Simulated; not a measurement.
**InO2 (doublet): relaxing a cheap start**

Aim: relax a generated start of InO2 (doublet) and see which bonds hold.

Method: UKS PBE0/def2-TZVP; program: unnamed code, Gaussian basis.

**1. Where the work starts**

3 atoms, charge 0, spin multiplicity 2.

Atoms are counted from 1 here; the program's logs count them from 0.

Bond lengths: In1–O2 1.851 Å, In1–O3 1.851 Å. Angles: O2–In1–O3 150.9°.

The start was built by rule and, where that kept it together, relaxed with GFN2-xTB. Sticks and bond lists go by distance. No spin-orbit coupling is included. Elements past krypton take def2 core potentials.

**2. The run**

File in.yaml:

```yaml
crystal:
  periodic: [false, false, false]
  atoms:
    - {symbol: In, position_ang: [0.003079, 0.000105, -0.101351]}
    - {symbol: O, position_ang: [-0.023392, 1.791488, 0.365155]}
    - {symbol: O, position_ang: [0.001299, -1.792244, 0.362180]}
basis:
  gaussian: {orbitals: def2-TZVP}
magnetization: {spin_polarized: true, initial_magnetization: 1}
hamiltonian: {xc: pbe0}
relax: {f_tol: 0.004, max_steps: 80}
```

The run is started by

```
$ dft run in.yaml --threads 1 --pin off --events-out ev --progress --plain --max-ram 2176MiB
```

Log (excerpt; [...] marks lines left out):

```text
Functional definition: PBE0
  name "PBE0"
  cite "Adamo & Barone, J. Chem. Phys. 110, 6158 (1999) doi:10.1063/1.478522"
  cite "Perdew, Burke & Ernzerhof, Phys. Rev. Lett. 77, 3865 (1996) doi:10.1103/PhysRevLett.77.3865"
  parent pbe
[...]
783 factors; their error is unknown
[...]
mean field -9261.55321287 eV, -340.3558028667 hartree, gradient 5.6e-6 eV, S^2 0.835112; 4 other end points of the search recorded, 0 dependent functions left out
[...]
reference -9261.55325633 eV, -340.3558044638 hartree; 19, 18 occupied and 93, 94 virtual orbitals, 783 factors
relax step   1: F+E_penalty+E_count = -9261.55321287 eV  Δ(F+E_penalty+E_count) = +0.000e0 eV  max|allowed force component| = 7.779e-1 eV/Å  Δτ_max = 0.0000 Å  (122 SCF iters, accepted)
[...]
relax step   3: F+E_penalty+E_count = -9261.82512364 eV  Δ(F+E_penalty+E_count) = -6.955e-2 eV  max|allowed force component| = 4.817e-1 eV/Å  Δτ_max = 0.1530 Å  (124 SCF iters, accepted)
[...]
relax step   4: F+E_penalty+E_count = -9261.83298341 eV  Δ(F+E_penalty+E_count) = -7.860e-3 eV  max|allowed force component| = 3.357e-3 eV/Å  Δτ_max = 0.0165 Å  (197 SCF iters, accepted)
783 factors; their error is unknown
[...]
mean field -9261.83298341 eV, -340.3660842445 hartree, gradient 2.4e-6 eV, S^2 0.812616; 5 other end points of the search recorded, 0 dependent functions left out
[...]
reference -9261.83302889 eV, -340.3660859157 hartree; 19, 18 occupied and 93, 94 virtual orbitals, 783 factors
Total energy: -9261.83302889 eV, -340.3660859157 hartree
Atom 0 at    -0.006341    -0.000217     0.208760 Å, force     0.000011     0.000000    -0.000375 eV/Å
Atom 1 at    -0.019167     1.862052     0.210158 Å, force    -0.000029     0.003356     0.000190 eV/Å
Atom 2 at     0.006494    -1.862485     0.207066 Å, force     0.000017    -0.003357     0.000185 eV/Å
Dipole moment:    -0.000004    -0.000000     0.000134 e Å
```

It took 75 s on 1 thread of Intel Xeon Platinum 8488C, shared host; peak memory 0.34 GiB.

Energy and force along the way:

| step | energy from step 1 (eV) | largest force component (eV/Å) |
| --- | --- | --- |
| 1 | 0.0000 | 0.7779 |
| 2 | -0.2024 | 0.6557 |
| 3 | -0.2719 | 0.4817 |
| 4 | -0.2798 | 0.0034 |

Bonds that changed most:

| bond | before (Å) | after (Å) | change (Å) |
| --- | --- | --- | --- |
| In1–O2 | 1.851 | 1.862 | +0.011 |
| In1–O3 | 1.851 | 1.862 | +0.011 |

Mulliken charges at the end point, from the report:

| atom | value (e) |
| --- | --- |
| In1 | 0.84 |
| O2 | -0.42 |
| O3 | -0.42 |

At the end: Bond lengths: In1–O2 1.862 Å, In1–O3 1.862 Å. Angles: O2–In1–O3 180.0°.

**3. Results**

| quantity | value |
| --- | --- |
| steps | 4 |
| energy gained | 0.280 eV |
| shift from the start (rms) | 0.227 Å |
| total energy | -9261.8330 eV |
| dipole moment | 0.00 D |
| ⟨S²⟩ | 0.813 |

The bonds of the start are those of the end. In1–O2 went from 1.851 to 1.862 Å. No vibrations were run, so this is a stationary point, not a proven minimum, and this spin need not be the ground state's.
